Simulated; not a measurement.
# As2Se: candidate structures, part 3 of 3

2 trial structures of As2Se are relaxed, then compared.

DFT r2SCAN, scalar-relativistic, plane waves, PAW.

## Step 7: Relaxing cell and atoms (candidate B)

input.yaml reads:

```yaml
crystal:
  lattice:
    - [4.3754577819, 0.0, 0.0]
    - [-2.187728891, 3.7892575923, 0.0]
    - [0.0, 0.0, 3.9798567397]
  atoms:
    - { symbol: As, position: [0.3333333333, 0.6666666667, 0.5] }
    - { symbol: As, position: [0.6666666667, 0.3333333333, 0.5] }
    - { symbol: Se, position: [0.0, 0.0, 0.0] }
basis:
  ecutwfc: 500
kpoints:
  mp_grid: { grid: [12, 12, 12] }
hamiltonian:
  xc: r2scan
scf:
  occupations: { method: gaussian, width: 0.1 }
output:
  forces: true
  stress: true
  eigenvalues: true
relax:
  adjacent_minimum: "off"
  f_tol: 0.01
  max_steps: 80
  cell: { stress_tol: 0.05 }
```

The run is started by

```sh
dft run input.yaml --threads 1 --pin off --max-ram 3072MiB --backend cpu --events-out ev --progress --plain --runs-dir out
```

Output:

```text
Warning: RAYON_NUM_THREADS=1 ignored (pool sized by the plan → 1); use --threads N
Engine: dft, aarch64-unknown-linux-gnu
Pseudopotentials: kind: paw
Pseudopotential: As, paw, valence charge 15, recommended cutoff 500 eV (meta_gga), As.paw
Pseudopotential: Se, paw, valence charge 16, recommended cutoff 500 eV (meta_gga), Se.paw
Functional definition: r2SCAN
  parameter k0 = 0.174
  parameter k1 = 0.065
  parameter a1 = 4.9479
  exchange = r2scan_x(k0 = k0, k1 = k1, a1 = a1)
  correlation = r2scan_c
Crystal: 3 atoms, lattice volume = 65.985 Å³
Basis set: ecut = 500 eV, 1677 PW (Γ), exchange–correlation on 128×128×120 points (64 copies of the dense FFT grid, shifted against one another)
Bands: 28, of which v1, the nominal top of the filled ones, is band 23 counted from 1 (22 counted from 0)
Symmetry: 24 space group operations
Space group: P6/mmm (ITA 191), of the structure as read, at distance tolerance 4.0e-5 Å
k-points: 133 of 1728
Non-local potential: As, projectors of the file, l = 0: 2, l = 1: 2, l = 2: 3, l = 3: 1
Non-local potential: Se, projectors of the file, l = 0: 2, l = 1: 2, l = 2: 3, l = 3: 1
PAW form: soft (Blöchl's): semilocal exchange-correlation on the pseudo side does not see the compensation charge
PAW frozen core: As, regenerated for the run's functional (the file was generated under x = pbe(κ = 0.804, μ = 0.2195149727645171), c = pbe(β = 0.06672455060314922))
PAW frozen core: Se, regenerated for the run's functional (the file was generated under x = pbe(κ = 0.804, μ = 0.2195149727645171), c = pbe(β = 0.06672455060314922))
PAW one-centre angular grid: As, 590 points (default); XC on 160 Gauss nodes
PAW one-centre angular grid: Se, 590 points (default); XC on 160 Gauss nodes
Initial density: superposition of atomic densities (neutral atoms: chi_scale 0, normalization atom), corrected by the library's trained network
Initial wavefunctions: pseudopotential atomic-orbital guess
Functional: x = r2scan, c = r2scan; τ floored in thin density (d = 2e-4 eV/Å³)
SCF iter   1: F=—  HF=-15205.507935 eV  |F-HF|=—  |Δ(HF+E_count)|=         —  Δρ=3.87e-3  dr2=1.28e-2  dr2_τ=1.60e-3  ethr=1.77e-3  ⟨swp⟩=5.1  Hψ=14879  notcnv=0
preconditioner: auto → Kerker (q_TF=auto, 2.569 Å⁻¹)  [metal: Δε(μ)=0.027 eV  Ē_g=9.889 eV  σ=0.100 eV  W_gap=0.15  n_scr=20 (ndim 8)  ℏωp=18.3 eV  f_vac=0.000  D(μ)=1.43/eV (n_scr^D=8)]
SCF iter   2: F=—  HF=-15205.519613 eV  |F-HF|=—  |Δ(HF+E_count)|=   1.17e-2  Δρ=2.25e-3  dr2=4.37e-3  dr2_τ=5.89e-5  ethr=2.78e-5  ⟨swp⟩=2.0  Hψ=8273  notcnv=0  defer=76
SCF iter   3: F=—  HF=-15205.520058 eV  |F-HF|=—  |Δ(HF+E_count)|=   4.45e-4  Δρ=1.22e-3  dr2=1.45e-3  dr2_τ=1.09e-5  ethr=9.49e-6  ⟨swp⟩=1.3  Hψ=3690  notcnv=0  defer=76
SCF iter   4: F=—  HF=-15205.520236 eV  |F-HF|=—  |Δ(HF+E_count)|=   1.78e-4  Δρ=3.15e-4  dr2=1.21e-4  dr2_τ=1.25e-6  ethr=3.15e-6  ⟨swp⟩=2.0  Hψ=4724  notcnv=0  defer=76
SCF iter   5: F=—  HF=-15205.520252 eV  |F-HF|=—  |Δ(HF+E_count)|=   1.56e-5  Δρ=1.11e-4  dr2=1.44e-5  dr2_τ=1.94e-7  ethr=2.63e-7  ⟨swp⟩=2.0  Hψ=5752  notcnv=0  defer=76
SCF iter   6: F=—  HF=-15205.520249 eV  |F-HF|=—  |Δ(HF+E_count)|=   2.83e-6  Δρ=6.52e-5  dr2=4.02e-6  dr2_τ=6.98e-8  ethr=3.14e-8  ⟨swp⟩=2.0  Hψ=6722  notcnv=0  defer=76
SCF iter   7: F=—  HF=-15205.520249 eV  |F-HF|=—  |Δ(HF+E_count)|=   3.63e-7  Δρ=2.05e-5  dr2=4.27e-7  dr2_τ=7.12e-9  ethr=8.75e-9  ⟨swp⟩=2.0  Hψ=6686  notcnv=0  defer=76
SCF iter   8: F=-15205.520249 eV  HF=-15205.520249 eV  |F-HF|=1.01e-8  |Δ(HF+E_count)|=   1.38e-7  Δρ=5.38e-6  dr2=3.94e-8  dr2_τ=7.06e-10  ethr=2.17e-10  ⟨swp⟩=6.7  Hψ=14802  notcnv=0
SCF 1 converged in 8 iterations: F = -15205.520249 eV  dr2 = 3.94e-8
relax step   1: F+E_penalty+E_count = -15205.52024923 eV  Δ(F+E_penalty+E_count) = +0.000e0 eV  max|allowed force component| = 3.392e-17 eV/Å  Δτ_max = 0.0000 Å  P = +0.107 GPa  Ω = 65.985 Å³  (8 SCF iters, dr2 threshold 1.00e-7 eV, accepted)
Crystal: 3 atoms, lattice volume = 64.887 Å³
Basis set: ecut = 500 eV, 1621 PW (Γ), exchange–correlation on 128×128×120 points (64 copies of the dense FFT grid, shifted against one another)
Initial density: handed on by an earlier stage of this run
Initial wavefunctions: those handed on with the density
iter 1 solved again at ethr=5.70e-6 eV; its pass at ethr=3.10e-3 eV (dr2=2.62e-3 eV) is discarded
SCF iter   1: F=—  HF=-15205.546790 eV  |F-HF|=—  |Δ(HF+E_count)|=         —  Δρ=1.57e-3  dr2=2.75e-3  dr2_τ=2.33e-3  ethr=5.70e-6  ⟨swp⟩=2.2  Hψ=21209  notcnv=0
preconditioner: auto → Kerker (q_TF=auto, 2.576 Å⁻¹)  [metal: Δε(μ)=0.032 eV  Ē_g=9.853 eV  σ=0.100 eV  W_gap=0.18  n_scr=20 (ndim 8)  ℏωp=18.4 eV  f_vac=0.000  D(μ)=1.19/eV (n_scr^D=8)]
SCF iter   2: F=—  HF=-15205.553431 eV  |F-HF|=—  |Δ(HF+E_count)|=   6.64e-3  Δρ=6.69e-4  dr2=3.77e-4  dr2_τ=1.57e-5  ethr=5.70e-6  ⟨swp⟩=2.0  Hψ=5181  notcnv=0
SCF iter   3: F=—  HF=-15205.553395 eV  |F-HF|=—  |Δ(HF+E_count)|=   3.58e-5  Δρ=2.99e-4  dr2=8.85e-5  dr2_τ=1.48e-6  ethr=8.20e-7  ⟨swp⟩=2.0  Hψ=6723  notcnv=0
SCF iter   4: F=—  HF=-15205.553395 eV  |F-HF|=—  |Δ(HF+E_count)|=   5.35e-7  Δρ=1.06e-4  dr2=1.17e-5  dr2_τ=1.02e-7  ethr=1.92e-7  ⟨swp⟩=2.0  Hψ=4750  notcnv=0
SCF iter   5: F=—  HF=-15205.553399 eV  |F-HF|=—  |Δ(HF+E_count)|=   4.36e-6  Δρ=4.62e-5  dr2=2.39e-6  dr2_τ=2.91e-8  ethr=2.55e-8  ⟨swp⟩=2.0  Hψ=4815  notcnv=0
SCF iter   6: F=-15205.553399 eV  HF=-15205.553399 eV  |F-HF|=7.47e-8  |Δ(HF+E_count)|=   2.82e-7  Δρ=1.40e-5  dr2=1.62e-7  dr2_τ=1.45e-9  ethr=6.52e-10  ⟨swp⟩=3.0  Hψ=14820  notcnv=0
SCF 2 converged in 6 iterations: F = -15205.553399 eV  dr2 = 1.62e-7
relax step   2: F+E_penalty+E_count = -15205.55339921 eV  Δ(F+E_penalty+E_count) = -3.315e-2 eV  max|allowed force component| = 6.476e-17 eV/Å  Δτ_max = 0.0000 Å  P = -0.184 GPa  Ω = 64.887 Å³  energy of the carried Pulay correction = +6.883e-5 eV  (6 SCF iters, dr2 threshold 3.00e-7 eV, accepted)
Crystal: 3 atoms, lattice volume = 63.209 Å³
Basis set: ecut = 500 eV, 1639 PW (Γ), exchange–correlation on 128×128×120 points (64 copies of the dense FFT grid, shifted against one another)
iter 1 solved again at ethr=8.54e-6 eV; its pass at ethr=3.10e-3 eV (dr2=3.93e-3 eV) is discarded
SCF iter   1: F=—  HF=-15205.556068 eV  |F-HF|=—  |Δ(HF+E_count)|=         —  Δρ=1.76e-3  dr2=4.01e-3  dr2_τ=2.26e-3  ethr=8.54e-6  ⟨swp⟩=2.0  Hψ=19001  notcnv=0
preconditioner: auto → Kerker (q_TF=auto, 2.588 Å⁻¹)  [metal: Δε(μ)=0.011 eV  Ē_g=9.916 eV  σ=0.100 eV  W_gap=0.06  n_scr=20 (ndim 8)  ℏωp=18.7 eV  f_vac=0.000  D(μ)=1.56/eV (n_scr^D=8)]
SCF iter   2: F=—  HF=-15205.565555 eV  |F-HF|=—  |Δ(HF+E_count)|=   9.49e-3  Δρ=6.36e-4  dr2=4.05e-4  dr2_τ=2.49e-5  ethr=8.54e-6  ⟨swp⟩=2.0  Hψ=5184  notcnv=0
SCF iter   3: F=—  HF=-15205.565494 eV  |F-HF|=—  |Δ(HF+E_count)|=   6.07e-5  Δρ=3.28e-4  dr2=1.11e-4  dr2_τ=1.35e-6  ethr=8.81e-7  ⟨swp⟩=2.1  Hψ=6714  notcnv=0
SCF iter   4: F=—  HF=-15205.565489 eV  |F-HF|=—  |Δ(HF+E_count)|=   4.84e-6  Δρ=1.28e-4  dr2=1.14e-5  dr2_τ=1.27e-7  ethr=2.41e-7  ⟨swp⟩=2.0  Hψ=4453  notcnv=0
SCF iter   5: F=—  HF=-15205.565496 eV  |F-HF|=—  |Δ(HF+E_count)|=   6.67e-6  Δρ=4.55e-5  dr2=1.75e-6  dr2_τ=3.18e-8  ethr=2.47e-8  ⟨swp⟩=2.0  Hψ=4812  notcnv=0
SCF iter   6: F=-15205.565497 eV  HF=-15205.565497 eV  |F-HF|=6.48e-8  |Δ(HF+E_count)|=   7.37e-7  Δρ=1.18e-5  dr2=1.05e-7  dr2_τ=1.07e-9  ethr=6.52e-10  ⟨swp⟩=5.2  Hψ=16346  notcnv=0
SCF 3 converged in 6 iterations: F = -15205.565497 eV  dr2 = 1.05e-7
relax step   3: F+E_penalty+E_count = -15205.56549680 eV  Δ(F+E_penalty+E_count) = -1.210e-2 eV  max|allowed force component| = 3.547e-17 eV/Å  Δτ_max = 0.0000 Å  P = +0.465 GPa  Ω = 63.209 Å³  energy of the carried Pulay correction = +2.081e-4 eV  (6 SCF iters, dr2 threshold 3.00e-7 eV, accepted)
[... 12 lines left out ...]
relax step   4: F+E_penalty+E_count = -15205.58916732 eV  Δ(F+E_penalty+E_count) = -2.367e-2 eV  max|allowed force component| = 3.084e-17 eV/Å  Δτ_max = 0.0000 Å  P = -0.957 GPa  Ω = 62.439 Å³  energy of the carried Pulay correction = +2.297e-4 eV  (7 SCF iters, dr2 threshold 3.00e-7 eV, accepted)
[... 11 lines left out ...]
relax step   5: F+E_penalty+E_count = -15205.58332175 eV  Δ(F+E_penalty+E_count) = +5.846e-3 eV  max|allowed force component| = 2.236e-17 eV/Å  Δτ_max = 0.0000 Å  P = +0.918 GPa  Ω = 59.596 Å³  energy of the carried Pulay correction = +4.895e-4 eV  (6 SCF iters, dr2 threshold 3.00e-7 eV, rejected (line search))
[... 16 lines left out ...]
relax step   6: F+E_penalty+E_count = -15205.58339259 eV  Δ(F+E_penalty+E_count) = +5.775e-3 eV  max|allowed force component| = 1.542e-17 eV/Å  Δτ_max = 0.0000 Å  P = +1.862 GPa  Ω = 60.169 Å³  energy of the carried Pulay correction = +4.718e-4 eV  (11 SCF iters, rejected (line search))
[... 15 lines left out ...]
relax step   7: F+E_penalty+E_count = -15205.59286898 eV  Δ(F+E_penalty+E_count) = -3.702e-3 eV  max|allowed force component| = 4.472e-17 eV/Å  Δτ_max = 0.0000 Å  P = -0.421 GPa  Ω = 61.829 Å³  energy of the carried Pulay correction = +2.894e-4 eV  (10 SCF iters, accepted)
[... 11 lines left out ...]
relax step   8: F+E_penalty+E_count = -15205.59529173 eV  Δ(F+E_penalty+E_count) = -2.423e-3 eV  max|allowed force component| = 5.089e-17 eV/Å  Δτ_max = 0.0000 Å  P = -0.005 GPa  Ω = 60.785 Å³  energy of the carried Pulay correction = +3.781e-4 eV  (6 SCF iters, dr2 threshold 3.00e-7 eV, accepted)
[... 10 lines left out ...]
relax step   9: F+E_penalty+E_count = -15205.59608569 eV  Δ(F+E_penalty+E_count) = -7.940e-4 eV  max|allowed force component| = 1.850e-17 eV/Å  Δτ_max = 0.0000 Å  P = +0.019 GPa  Ω = 60.977 Å³  energy of the carried Pulay correction = +3.647e-4 eV  (6 SCF iters, dr2 threshold 3.00e-7 eV, accepted)
Basis set: ecut = 500 eV, 1555 PW (Γ), exchange–correlation on 144×144×100 points (64 copies of the dense FFT grid, shifted against one another)
Initial wavefunctions: pseudopotential atomic-orbital guess (no wavefunctions were taken with the density)
iter 1 solved again at ethr=4.02e-8 eV; its pass at ethr=3.10e-3 eV (dr2=1.85e-5 eV) is discarded
SCF iter   1: F=—  HF=-15205.595892 eV  |F-HF|=—  |Δ(HF+E_count)|=         —  Δρ=1.85e-4  dr2=5.35e-7  dr2_τ=8.32e-7  ethr=4.02e-8  ⟨swp⟩=2.9  Hψ=22883  notcnv=0
preconditioner: auto → Kerker (q_TF=auto, 2.603 Å⁻¹)  [metal: Δε(μ)=0.013 eV  Ē_g=9.904 eV  σ=0.100 eV  W_gap=0.07  n_scr=20 (ndim 8)  ℏωp=19.0 eV  f_vac=0.000  D(μ)=1.56/eV (n_scr^D=8)]
SCF iter   2: F=—  HF=-15205.596003 eV  |F-HF|=—  |Δ(HF+E_count)|=   1.11e-4  Δρ=9.41e-5  dr2=1.43e-7  dr2_τ=1.53e-6  ethr=1.16e-9  ⟨swp⟩=2.0  Hψ=4816  notcnv=0
SCF iter   3: F=—  HF=-15205.596044 eV  |F-HF|=—  |Δ(HF+E_count)|=   4.12e-5  Δρ=3.51e-6  dr2=2.94e-9  dr2_τ=1.16e-9  ethr=3.12e-10  ⟨swp⟩=2.0  Hψ=4816  notcnv=0
SCF iter   4: F=—  HF=-15205.596044 eV  |F-HF|=—  |Δ(HF+E_count)|=   3.37e-8  Δρ=1.39e-6  dr2=9.60e-10  dr2_τ=7.91e-11  ethr=6.39e-12  ⟨swp⟩=2.0  Hψ=6811  notcnv=0
SCF iter   5: F=—  HF=-15205.596044 eV  |F-HF|=—  |Δ(HF+E_count)|=   2.26e-9  Δρ=6.02e-7  dr2=2.83e-10  dr2_τ=5.45e-12  ethr=2.09e-12  ⟨swp⟩=2.0  Hψ=6800  notcnv=0
SCF iter   6: F=—  HF=-15205.596044 eV  |F-HF|=—  |Δ(HF+E_count)|=  2.22e-10  Δρ=2.41e-7  dr2=4.97e-11  dr2_τ=1.69e-12  ethr=1.00e-12  ⟨swp⟩=2.0  Hψ=4747  notcnv=0
SCF iter   7: F=-15205.596044 eV  HF=-15205.596044 eV  |F-HF|=1.09e-11  |Δ(HF+E_count)|=  6.18e-11  Δρ=1.01e-7  dr2=6.07e-12  dr2_τ=3.14e-13  ethr=1.00e-12  ⟨swp⟩=5.0  Hψ=14158  notcnv=0
SCF 10 converged in 7 iterations: F = -15205.596044 eV  dr2 = 6.07e-12
relax step  10: F+E_penalty+E_count = -15205.59604406 eV  Δ(F+E_penalty+E_count) = +4.163e-5 eV  max|allowed force component| = 2.159e-17 eV/Å  Δτ_max = 0.0000 Å  P = +0.018 GPa  Ω = 60.977 Å³  stress off target by 1.93e-2 GPa  SCF on the basis re-selected at this cell (its energy is not comparable with the rows above)  (7 SCF iters)
basis re-selected at this cell: Δ(F+E_penalty+E_count) = +4.163e-5 eV, ΔP = -0.001 GPa vs the last step (what re-selecting the basis moved, of the pressure what is left beyond the Pulay correction that the steps carried, after the strain that the cell walked since its last selection, with what the two solves' SCF thresholds leave and, on support functions, any second-order correction that the steps lacked; it is no measure of the basis error at this ecutwfc). The dense FFT grid was sized anew with the basis: this SCF ran on 36×36×25 points, the steps before it on 32×32×30, so part of this shift can come from that change (see relax.cell in the input reference). This SCF's stress stands 1.93e-2 GPa from its target on what of the cell is left free (relax.cell.stress_tol is 5.00e-2 GPa) and its largest allowed force component is 2.16e-17 eV/Å (relax.f_tol is 1.00e-2 eV/Å): within both
SCF converged after 7 iterations
Free energy (F): -15205.596044 eV
Harris-Foulkes:  -15205.596044 eV  (|F-HF|=1.09e-11)
Internal energy: -15205.588232 eV  (E = F + TS)
E sigma→0 (E₀):  -15205.592138 eV
Entropy (-TS):   -0.007812 eV (-2.604 meV/atom)
Fermi energy:    11.042248 eV
--- Per-component energies (eV) ---
  E_band       = -823.319950
  E_kinetic    = 320.780856
  E_local      = -5185.226174  (includes V_loc(G=0)·N_el)
  E_nonlocal   = -1935.354012
  E_hartree    = 2792.873741
  E_xc         = -245.162049
  E_vxc        = -273.122291  (∫ρ·V_xc dr)
  E_paw        = -5618.728468  (= ΣΔE_a)
  E_vpaw       = 649.537625  (= ΣTr[D̂ρ^β])
  E_aug_tail   = -0.000220  (compensation charges beyond the density's cutoff)
  E_vtau       = 14.316892  (kinetic-family band-sum trace: ∫τ·v_τ [+ j·A + Jᵃ·Aᵃ] dr)
  E_ewald      = -5330.092321
  E_core_change = -4.679586  (= ΣΔE_core)
  E_smearing   = -0.007812  (= −TS)
  E_closure    = 0.000000  (closes the sum)
  Σ components = -15205.596044   (vs F -15205.596044, Δ=0.00e0)
--- Forces (eV/Å), atoms counted from 1 ---
  atom   1  As    -0.00000000     0.00000000    -0.00000000
  atom   2  As     0.00000000     0.00000000     0.00000000
  atom   3  Se    -0.00000000     0.00000000     0.00000000
  max |Σ_I F_I| component: 4.63e-18 eV/Å
--- Stress (GPa, compression-positive) ---
        0.019287       0.000000       0.000000
        0.000000       0.019287      -0.000000
        0.000000      -0.000000       0.014985
  P = ⅓ Tr σ = 0.0179 GPa (0.179 kbar)
--- Band table (eV; the first three rows and the last of 133) ---
  k-point 0: bands = ["-37.7391", "-37.7391", "-37.7118", "-37.7118", "-37.7028", "-26.0589", "-26.0589", "-26.0535", "-26.0337", "-26.0337", "-26.0141", "-26.0141", "-26.0044", "-26.0044", "-25.9969", "-4.8555", "0.0878", "3.1709", "6.8319", "6.8319", "7.2106", "7.2106", "8.6333", "13.6651", "15.0364", "15.5032", "16.2399", "16.2399"]
  k-point 1: bands = ["-37.7391", "-37.7391", "-37.7118", "-37.7118", "-37.7026", "-26.0589", "-26.0589", "-26.0530", "-26.0339", "-26.0339", "-26.0141", "-26.0141", "-26.0046", "-26.0046", "-25.9964", "-4.7800", "0.0329", "3.2247", "6.8807", "6.8807", "7.2889", "7.2889", "8.3390", "13.2369", "14.6556", "15.9097", "15.9097", "16.1383"]
  k-point 2: bands = ["-37.7391", "-37.7391", "-37.7120", "-37.7120", "-37.7022", "-26.0589", "-26.0589", "-26.0515", "-26.0344", "-26.0344", "-26.0140", "-26.0140", "-26.0049", "-26.0049", "-25.9948", "-4.5553", "-0.1500", "3.3792", "7.0193", "7.0193", "7.5205", "7.5205", "7.7432", "12.2534", "13.7532", "15.0806", "15.0806", "17.6996"]
  k-point 132: bands = ["-37.7390", "-37.7390", "-37.7125", "-37.7125", "-37.7001", "-26.0913", "-26.0586", "-26.0586", "-26.0401", "-26.0214", "-26.0214", "-26.0028", "-25.9941", "-25.9941", "-25.9803", "-1.8057", "-0.1918", "-0.1918", "4.2183", "5.8710", "5.8710", "10.5224", "11.9819", "11.9819", "12.1479", "12.1479", "17.7345", "17.8791"]
--- Relaxed structure (9 steps of the walk, 7 accepted, 1 SCFs on fresh bases) ---
  F+E_penalty+E_count = -15205.59604406 eV   max|allowed force component| = 2.159e-17 eV/Å   (the final SCF, on the basis selected at the relaxed cell)
  cell:  # Å, volume = 60.9766 Å³
    - [4.538585685199864, 2.9943721783731256e-11, 0.0]
    - [-2.2692928426258643, 3.9305305006205136, 0.0]
    - [0.0, 0.0, 3.418152784264951]
  atoms:
    - { symbol: As, position: [0.3333333333333333, 0.6666666666666666, 0.5] }
    - { symbol: As, position: [0.6666666666666666, 0.3333333333333333, 0.5] }
    - { symbol: Se, position: [2.499172908455168e-34, -7.482723973187682e-35, 0.0] }
```

Wall time 4.9 min (1 thread of Arm Neoverse V2, shared host); peak memory 0.66 GiB.

The steps of the relaxation:

```
step  E - E(step 1) (eV/cell)  largest force component (eV/Å)  pressure (GPa)  volume (Å³)
   1                   0.0000                          0.0000            0.11        65.98
   2                  -0.0332                          0.0000           -0.18        64.89
   3                  -0.0452                          0.0000            0.47        63.21
   4                  -0.0689                          0.0000           -0.96        62.44
   5                  -0.0631                          0.0000            0.92        59.60
   6                  -0.0631                          0.0000            1.86        60.17
   7                  -0.0726                          0.0000           -0.42        61.83
   8                  -0.0750                          0.0000           -0.01        60.78
   9                  -0.0758                          0.0000            0.02        60.98
  10                  -0.0758                          0.0000            0.02        60.98
```

Step 1 is the start. Step 10 repeats the geometry before it on a plane-wave basis chosen anew for that cell, so its energy need not be comparable with the rows above. Steps 5, 6 were tried and not accepted.

|  | before | after | change |
| --- | --- | --- | --- |
| a (Å) | 4.375 | 4.539 | +3.7 % |
| b (Å) | 4.375 | 4.539 | +3.7 % |
| c (Å) | 3.980 | 3.418 | -14.1 % |
| volume (Å³/atom) | 21.99 | 20.33 | -7.6 % |
| shortest distance (Å) | 2.526 | 2.620 | +3.7 % |
| space group (0.01 Å) | P6/mmm | P6/mmm | same |

Forces and stress were held to the start's 24 operations: a distortion of lower symmetry was not tested.

## Step 8: Relaxation repeated (candidate B)

Changes to input.yaml since step 7:

```diff
@@ -2,5 +2,5 @@
   lattice:
-    - [4.3754577819, 0.0, 0.0]
-    - [-2.187728891, 3.7892575923, 0.0]
-    - [0.0, 0.0, 3.9798567397]
+    - [4.5385856852, 0.0, 0.0]
+    - [-2.2692928426, 3.9305305006, 0.0]
+    - [0.0, 0.0, 3.4181527843]
   atoms:
@@ -12,3 +12,3 @@
 kpoints:
-  mp_grid: { grid: [12, 12, 12] }
+  mp_grid: { grid: [12, 12, 14] }
 hamiltonian:
```

The run is started by

```sh
dft run input.yaml --threads 1 --pin off --max-ram 3072MiB --backend cpu --events-out ev --progress --plain --runs-dir out
```

Output, shortened:

```text
Warning: RAYON_NUM_THREADS=1 ignored (pool sized by the plan → 1); use --threads N
[...]
[... 4 set-up lines as earlier in the session ...]
[...]
Crystal: 3 atoms, lattice volume = 60.977 Å³
[...]
  cell:  # Å, volume = 60.9244 Å³
    - [4.538271192436042, -4.737675929016502e-33, 0.0]
    - [-2.269135596218021, 3.930258141912709, 2.5643423183914567e-34]
    - [1.1150293623380283e-34, 2.2300587246760565e-34, 3.4156980367517495]
  atoms:
    - { symbol: As, position: [0.33333333333333337, 0.6666666666666667, 0.5] }
    - { symbol: As, position: [0.6666666666666667, 0.33333333333333337, 0.5] }
    - { symbol: Se, position: [-5.354142319149567e-35, 1.361089908915545e-36, 1.608611746708759e-86] }
```

Run time: 87 s. Hardware: 1 thread of Arm Neoverse V2, shared host; peak memory 0.67 GiB.

Step by step:

```
step  energy from step 1 (eV/cell)  largest force component (eV/Å)  pressure (GPa)  volume (Å³)
   1                        0.0000                          0.0000           -0.03        60.98
   2                        0.0000                          0.0000            0.01        60.92
   3                        0.0000                          0.0000            0.01        60.92
```

Step 1 is the start. Step 3 repeats the geometry before it on a plane-wave basis chosen anew for that cell, so its energy need not be comparable with the rows above.

|  | before | after | change |
| --- | --- | --- | --- |
| a (Å) | 4.539 | 4.538 | 0.0 % |
| b (Å) | 4.539 | 4.538 | 0.0 % |
| c (Å) | 3.418 | 3.416 | -0.1 % |
| volume (Å³/atom) | 20.33 | 20.31 | -0.1 % |
| shortest distance (Å) | 2.620 | 2.620 | 0.0 % |
| space group (0.01 Å) | P6/mmm | P6/mmm | same |

The run keeps the 24 symmetry operations of the start, so it could not have lowered the symmetry.

## Step 9: What came out

The summary covers parts 1 to 3.

Formation energies count from the elements, computed with the same settings in runs not shown here.

| candidate | start | space group at the end | atoms | volume (Å³/atom) | energy above the lowest (meV/atom) | gap on the mesh (eV) | formation energy (eV/atom) |
| --- | --- | --- | --- | --- | --- | --- | --- |
| A | structure listed in a database for this formula (I4_1/amd, No. 141) | I4_1/amd | 6 | 21.60 | 0.0 | 0.00 | +0.127 |
| B | AlB2 type (P6/mmm, No. 191) | P6/mmm | 3 | 20.31 | 441.4 | 0.00 | +0.569 |

A (I4_1/amd) is lowest, 441 meV/atom under B. Other structures, not tried here, may lie lower. The lowest formation energy here, +0.13 eV/atom, is positive, so the elements lie lower than the structures tried; another structure of the compound can lie lower.
